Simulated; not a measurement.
# TaF3 under changes of volume

One of the cells (14.843 Å³/atom); the others are scaled copies at fixed shape and fractional positions:

```xyz
4
Lattice="3.9012 0.0000 0.0000 0.0000 3.9012 0.0000 0.0000 0.0000 3.9012" Properties=species:S:1:pos:R:3 pbc="T T T"
Ta    0.0000    0.0000    0.0000
F     0.0000    0.0000    1.9506
F     0.0000    1.9506    0.0000
F     1.9506    0.0000    0.0000
```

```yaml
Program: an electronic-structure code
Functional: PBE
Potentials_or_basis: built-in PAW
Cutoff: "420 eV (not typed: the program's choice for these potentials)"
k_mesh: 7 × 7 × 7
Occupations: fermi-dirac, width 0.05 eV
Spin: no spin polarisation
```

```csv
volume (Å³/atom),energy over the lowest point (meV/atom),pressure (GPa)
13.953,291.86,40.3
14.250,222.40,35.0
14.547,162.20,30.1
14.843,?,?
15.140,66.71,21.7
15.437,30.15,18.0
15.734,0.00,14.7
```

Problem. What does the run at 14.843 Å³/atom give?

Solution. Energy over the lowest point 110.57 meV/atom; pressure 25.7 GPa.

Worked out: A Birch-Murnaghan fit of order 3 (a polynomial in V^(-2/3)) to the other rows has no minimum within the range. 

Energies are extrapolated to zero smearing.

Run times: 7 timed runs behind this (PBE single point; inputs of 4 atoms) took 0.92 to 1.2 s of wall time each (median 1.1 s), on 2 threads of Intel Xeon at 2.7 GHz. The hosts were shared with other jobs. The program was a development build.
